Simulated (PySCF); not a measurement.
# AlBr⁺: changing the method, part 2 of 2

PySCF 2.14.0; each run moves one setting of the base script, with the edits that it forces. The steps go on from the part before.

## (5) Hcth407

Edit 3 changes functional: o3lyp → hcth407.

input.py reads:

```python
from pyscf import gto, dft

mol = gto.M(
    atom='Al 0 0 0; Br 0 0 2.772',
    basis='lanl2dz',
    ecp={'Al': 'lanl2dz', 'Br': 'lanl2dz'},
    charge=1,
    spin=1,
    verbose=4,
)
mf = dft.ROKS(mol, xc='hcth407')
mf = mf.newton()
mf.kernel()
mf.dip_moment()
print('orbital energies (hartree):', mf.mo_energy[..., max(0, mol.nelec[1]-3):mol.nelec[0]+3].round(4))
```

On the command line:

```bash
OMP_NUM_THREADS=1 python input.py
```

What it wrote:

```text
PySCF version 2.14.0

[INPUT] verbose = 4
[INPUT] num. atoms = 2
[INPUT] num. electrons = 9
[INPUT] charge = 1
[INPUT] spin (= nelec alpha-beta = 2S) = 1
[INPUT] symmetry False subgroup None
[INPUT] Mole.unit = angstrom
[INPUT] Symbol           X                Y                Z      unit          X                Y                Z       unit  Magmom
[INPUT]  1 Al     0.000000000000   0.000000000000   0.000000000000 AA    0.000000000000   0.000000000000   0.000000000000 Bohr   0.0
[INPUT]  2 Br     0.000000000000   0.000000000000   2.772000000000 AA    0.000000000000   0.000000000000   5.238320817294 Bohr   0.0

nuclear repulsion = 4.00891826454546
number of shells = 8
number of NR pGTOs = 24
number of NR cGTOs = 16
basis = lanl2dz
ecp = {'Al': 'lanl2dz', 'Br': 'lanl2dz'}

******** <class 'pyscf.soscf.newton_ah.SecondOrderROKS'> ********
method = SecondOrderROKS
initial guess = minao
damping factor = 0
level_shift factor = 0
DIIS = <class 'pyscf.scf.diis.CDIIS'>
diis_start_cycle = 1
diis_space = 8
diis_damp = 0
SCF conv_tol = 1e-09
SCF conv_tol_grad = None
SCF max_cycles = 50
direct_scf = True
direct_scf_tol = 1e-13
num. doubly occ = 4  num. singly occ = 1
XC library pyscf.dft.libxc version 7.0.0
    S. Lehtola, C. Steigemann, M. J.T. Oliveira, and M. A.L. Marques.,  SoftwareX 7, 1–5 (2018)
XC functionals = hcth407
    A. D. Boese and N. C. Handy.,  J. Chem. Phys. 114, 5497 (2001)
radial grids:
    Treutler-Ahlrichs [JCP 102, 346 (1995); DOI:10.1063/1.469408] (M4) radial grids

becke partition: Becke, JCP 88, 2547 (1988); DOI:10.1063/1.454033
pruning grids: <function nwchem_prune>
grids dens level: 3
symmetrized grids: False
atomic radii adjust function: <function treutler_atomic_radii_adjust>
small_rho_cutoff = 0
******** <class 'pyscf.dft.roks.ROKS'> Newton solver flags ********
SCF tol = 1e-09
conv_tol_grad = None
max. SCF cycles = 50
direct_scf = True
direct_scf_tol = 1e-13
max_cycle_inner = 12
max_stepsize = 0.05
ah_start_tol = 1e+09
ah_level_shift = 0
ah_conv_tol = 1e-12
ah_lindep = 1e-14
ah_start_cycle = 1
ah_max_cycle = 40
ah_grad_trust_region = 2.5
kf_interval = 4
kf_trust_region = 5
canonicalization = True
Set conv_tol_grad to 3.16228e-05
tot grids = 39608
  HOMO = -0.0413637764774846  LUMO = 0.0189612617403233  gap/eV = 1.64153
Initial guess E= -13.1460261032171  |g|= 1.62415
macro= 0  E= -14.5379734211688  delta_E= -1.39195  |g|= 0.629371  3 KF 15 JK
macro= 1  E= -14.9044399214738  delta_E= -0.366467  |g|= 0.229313  3 KF 17 JK
macro= 2  E= -14.9301600535976  delta_E= -0.0257201  |g|= 0.16834  2 KF 7 JK
macro= 3  E= -14.9340106478949  delta_E= -0.00385059  |g|= 0.000437061  4 KF 17 JK
macro= 4  E= -14.934010889092  delta_E= -2.41197e-07  |g|= 0.000103929  2 KF 10 JK
macro= 5  E= -14.9340110238318  delta_E= -1.3474e-07  |g|= 4.59692e-05  2 KF 10 JK
macro= 6  E= -14.9340110352295  delta_E= -1.13977e-08  |g|= 3.1464e-05  1 KF 4 JK
macro= 7  E= -14.9340110393668  delta_E= -4.13732e-09  |g|= 1.92716e-05  1 KF 8 JK
macro= 8  E= -14.9340110407844  delta_E= -1.41757e-09  |g|= 9.94178e-06  1 KF 4 JK
macro= 9  E= -14.9340110410798  delta_E= -2.95412e-10  |g|= 9.14022e-06  1 KF 2 JK
Canonicalize SCF orbitals
macro X = 10  E=-14.9340110410798  |g|= 9.14022e-06  total 21 KF 105 JK
converged SCF energy = -14.9340110410798

WARN: System has nonzero charge 1; the dipole moment is origin-dependent.
Location of origin: [0. 0. 0.]

Dipole moment(X, Y, Z, Debye): -0.00011, -0.00002,  3.60838
orbital energies (hartree): [-0.5793 -0.5081 -0.48   -0.5324 -0.3251 -0.3223 -0.279 ]
```

Run time: 4.3 s. Hardware: 1 thread of Arm Neoverse V2, shared host.

This run: E(SCF) = -14.934011 Eh, 10 macro-iterations.

## (6) Mn15

Edit 4 changes functional: o3lyp → mn15.

input.py reads:

```python
from pyscf import gto, dft

mol = gto.M(
    atom='Al 0 0 0; Br 0 0 2.772',
    basis='lanl2dz',
    ecp={'Al': 'lanl2dz', 'Br': 'lanl2dz'},
    charge=1,
    spin=1,
    verbose=4,
)
mf = dft.ROKS(mol, xc='mn15')
mf = mf.newton()
mf.kernel()
mf.dip_moment()
print('orbital energies (hartree):', mf.mo_energy[..., max(0, mol.nelec[1]-3):mol.nelec[0]+3].round(4))
```

On the command line:

```bash
OMP_NUM_THREADS=1 python input.py
```

What it wrote:

```text
PySCF version 2.14.0

[INPUT] verbose = 4
[INPUT] num. atoms = 2
[INPUT] num. electrons = 9
[INPUT] charge = 1
[INPUT] spin (= nelec alpha-beta = 2S) = 1
[INPUT] symmetry False subgroup None
[INPUT] Mole.unit = angstrom
[INPUT] Symbol           X                Y                Z      unit          X                Y                Z       unit  Magmom
[INPUT]  1 Al     0.000000000000   0.000000000000   0.000000000000 AA    0.000000000000   0.000000000000   0.000000000000 Bohr   0.0
[INPUT]  2 Br     0.000000000000   0.000000000000   2.772000000000 AA    0.000000000000   0.000000000000   5.238320817294 Bohr   0.0

nuclear repulsion = 4.00891826454546
number of shells = 8
number of NR pGTOs = 24
number of NR cGTOs = 16
basis = lanl2dz
ecp = {'Al': 'lanl2dz', 'Br': 'lanl2dz'}

******** <class 'pyscf.soscf.newton_ah.SecondOrderROKS'> ********
method = SecondOrderROKS
initial guess = minao
damping factor = 0
level_shift factor = 0
DIIS = <class 'pyscf.scf.diis.CDIIS'>
diis_start_cycle = 1
diis_space = 8
diis_damp = 0
SCF conv_tol = 1e-09
SCF conv_tol_grad = None
SCF max_cycles = 50
direct_scf = True
direct_scf_tol = 1e-13
num. doubly occ = 4  num. singly occ = 1
XC library pyscf.dft.libxc version 7.0.0
    S. Lehtola, C. Steigemann, M. J.T. Oliveira, and M. A.L. Marques.,  SoftwareX 7, 1–5 (2018)
XC functionals = mn15
    H. S. Yu, X. He, S. L. Li, and D. G. Truhlar.,  Chem. Sci. 7, 5032-5051 (2016)
    H. S. Yu, X. He, S. L. Li, and D. G. Truhlar.,  Chem. Sci. 7, 5032-5051 (2016)
radial grids:
    Treutler-Ahlrichs [JCP 102, 346 (1995); DOI:10.1063/1.469408] (M4) radial grids

becke partition: Becke, JCP 88, 2547 (1988); DOI:10.1063/1.454033
pruning grids: <function nwchem_prune>
grids dens level: 3
symmetrized grids: False
atomic radii adjust function: <function treutler_atomic_radii_adjust>
small_rho_cutoff = 0
******** <class 'pyscf.dft.roks.ROKS'> Newton solver flags ********
SCF tol = 1e-09
conv_tol_grad = None
max. SCF cycles = 50
direct_scf = True
direct_scf_tol = 1e-13
max_cycle_inner = 12
max_stepsize = 0.05
ah_start_tol = 1e+09
ah_level_shift = 0
ah_conv_tol = 1e-12
ah_lindep = 1e-14
ah_start_cycle = 1
ah_max_cycle = 40
ah_grad_trust_region = 2.5
kf_interval = 4
kf_trust_region = 5
canonicalization = True
Set conv_tol_grad to 3.16228e-05
tot grids = 39608
  HOMO = -0.0235305993033294  LUMO = 0.0450867313069853  gap/eV = 1.86717
Initial guess E= -14.2555663077134  |g|= 0.93709
macro= 0  E= -14.7020239875646  delta_E= -0.446458  |g|= 0.251248  3 KF 13 JK
macro= 1  E= -14.7452889886865  delta_E= -0.043265  |g|= 0.20622  2 KF 6 JK
macro= 2  E= -14.7483598514107  delta_E= -0.00307086  |g|= 0.00470309  3 KF 9 JK
macro= 3  E= -14.7483604021213  delta_E= -5.50711e-07  |g|= 2.87743e-05  2 KF 6 JK
macro= 4  E= -14.7483604021213  delta_E= 0  |g|= 5.04751e-06  1 KF 2 JK
Canonicalize SCF orbitals
macro X = 5  E=-14.7483604021213  |g|= 5.04751e-06  total 12 KF 42 JK
converged SCF energy = -14.7483604021213

WARN: System has nonzero charge 1; the dipole moment is origin-dependent.
Location of origin: [0. 0. 0.]

Dipole moment(X, Y, Z, Debye): -0.00000, -0.00000,  3.53134
orbital energies (hartree): [-0.6332 -0.5738 -0.5117 -0.5199 -0.2727 -0.2708 -0.2419]
```

Wall time 3.9 s (1 thread of Arm Neoverse V2, shared host).

Result: E(SCF) = -14.748360 Eh, 5 macro-iterations.

## (7) Lc_wpbe

Edit 5 changes functional: o3lyp → lc_wpbe.

input.py reads:

```python
from pyscf import gto, dft

mol = gto.M(
    atom='Al 0 0 0; Br 0 0 2.772',
    basis='lanl2dz',
    ecp={'Al': 'lanl2dz', 'Br': 'lanl2dz'},
    charge=1,
    spin=1,
    verbose=4,
)
mf = dft.ROKS(mol, xc='lc_wpbe')
mf = mf.newton()
mf.kernel()
mf.dip_moment()
print('orbital energies (hartree):', mf.mo_energy[..., max(0, mol.nelec[1]-3):mol.nelec[0]+3].round(4))
```

On the command line:

```bash
OMP_NUM_THREADS=1 python input.py
```

What it wrote:

```text
PySCF version 2.14.0

[INPUT] verbose = 4
[INPUT] num. atoms = 2
[INPUT] num. electrons = 9
[INPUT] charge = 1
[INPUT] spin (= nelec alpha-beta = 2S) = 1
[INPUT] symmetry False subgroup None
[INPUT] Mole.unit = angstrom
[INPUT] Symbol           X                Y                Z      unit          X                Y                Z       unit  Magmom
[INPUT]  1 Al     0.000000000000   0.000000000000   0.000000000000 AA    0.000000000000   0.000000000000   0.000000000000 Bohr   0.0
[INPUT]  2 Br     0.000000000000   0.000000000000   2.772000000000 AA    0.000000000000   0.000000000000   5.238320817294 Bohr   0.0

nuclear repulsion = 4.00891826454546
number of shells = 8
number of NR pGTOs = 24
number of NR cGTOs = 16
basis = lanl2dz
ecp = {'Al': 'lanl2dz', 'Br': 'lanl2dz'}

******** <class 'pyscf.soscf.newton_ah.SecondOrderROKS'> ********
method = SecondOrderROKS
initial guess = minao
damping factor = 0
level_shift factor = 0
DIIS = <class 'pyscf.scf.diis.CDIIS'>
diis_start_cycle = 1
diis_space = 8
diis_damp = 0
SCF conv_tol = 1e-09
SCF conv_tol_grad = None
SCF max_cycles = 50
direct_scf = True
direct_scf_tol = 1e-13
num. doubly occ = 4  num. singly occ = 1
XC library pyscf.dft.libxc version 7.0.0
    S. Lehtola, C. Steigemann, M. J.T. Oliveira, and M. A.L. Marques.,  SoftwareX 7, 1–5 (2018)
XC functionals = lc_wpbe
    O. A. Vydrov and G. E. Scuseria.,  J. Chem. Phys. 125, 234109 (2006)
radial grids:
    Treutler-Ahlrichs [JCP 102, 346 (1995); DOI:10.1063/1.469408] (M4) radial grids

becke partition: Becke, JCP 88, 2547 (1988); DOI:10.1063/1.454033
pruning grids: <function nwchem_prune>
grids dens level: 3
symmetrized grids: False
atomic radii adjust function: <function treutler_atomic_radii_adjust>
small_rho_cutoff = 0
******** <class 'pyscf.dft.roks.ROKS'> Newton solver flags ********
SCF tol = 1e-09
conv_tol_grad = None
max. SCF cycles = 50
direct_scf = True
direct_scf_tol = 1e-13
max_cycle_inner = 12
max_stepsize = 0.05
ah_start_tol = 1e+09
ah_level_shift = 0
ah_conv_tol = 1e-12
ah_lindep = 1e-14
ah_start_cycle = 1
ah_max_cycle = 40
ah_grad_trust_region = 2.5
kf_interval = 4
kf_trust_region = 5
canonicalization = True
Set conv_tol_grad to 3.16228e-05
tot grids = 39608
  HOMO = -0.0621027224420387  LUMO = 0.0590702032459272  gap/eV = 3.29728
Initial guess E= -14.7374398279492  |g|= 0.540015
macro= 0  E= -14.8584473902676  delta_E= -0.121008  |g|= 0.103344  3 KF 9 JK
macro= 1  E= -14.8588819925343  delta_E= -0.000434602  |g|= 0.0010105  2 KF 8 JK
macro= 2  E= -14.8588819936815  delta_E= -1.14721e-09  |g|= 3.04051e-05  1 KF 3 JK
macro= 3  E= -14.8588819936816  delta_E= -7.10543e-15  |g|= 1.04389e-05  1 KF 2 JK
Canonicalize SCF orbitals
macro X = 4  E=-14.8588819936816  |g|= 1.04389e-05  total 8 KF 27 JK
converged SCF energy = -14.8588819936816

WARN: System has nonzero charge 1; the dipole moment is origin-dependent.
Location of origin: [0. 0. 0.]

Dipole moment(X, Y, Z, Debye):  0.00000, -0.00000,  3.02405
orbital energies (hartree): [-0.723  -0.6484 -0.5923 -0.5231 -0.2183 -0.2167 -0.1747]
```

Wall time 2.3 s (1 thread of Arm Neoverse V2, shared host).

Result: E(SCF) = -14.858882 Eh, 4 macro-iterations.

## (8) All runs together

This closing draws on all 2 parts.

```csv
run,E(SCF) (hartree),from base (eV),cycles
base,-14.855238,0,5 macro
population analysis,-14.855238,0.0000,5 macro
revpbe,-14.868975,not comparable,5 macro
hcth407,-14.934011,not comparable,10 macro
mn15,-14.748360,not comparable,5 macro
lc_wpbe,-14.858882,not comparable,4 macro
```

Wall time on 1 thread of Arm Neoverse V2, shared host, start-up included: base 2.7 s; population analysis 2.7 s; revpbe 2.6 s; hcth407 4.3 s; mn15 3.9 s; lc_wpbe 2.3 s.

**Reading.** A lower total energy from another functional means nothing by itself.
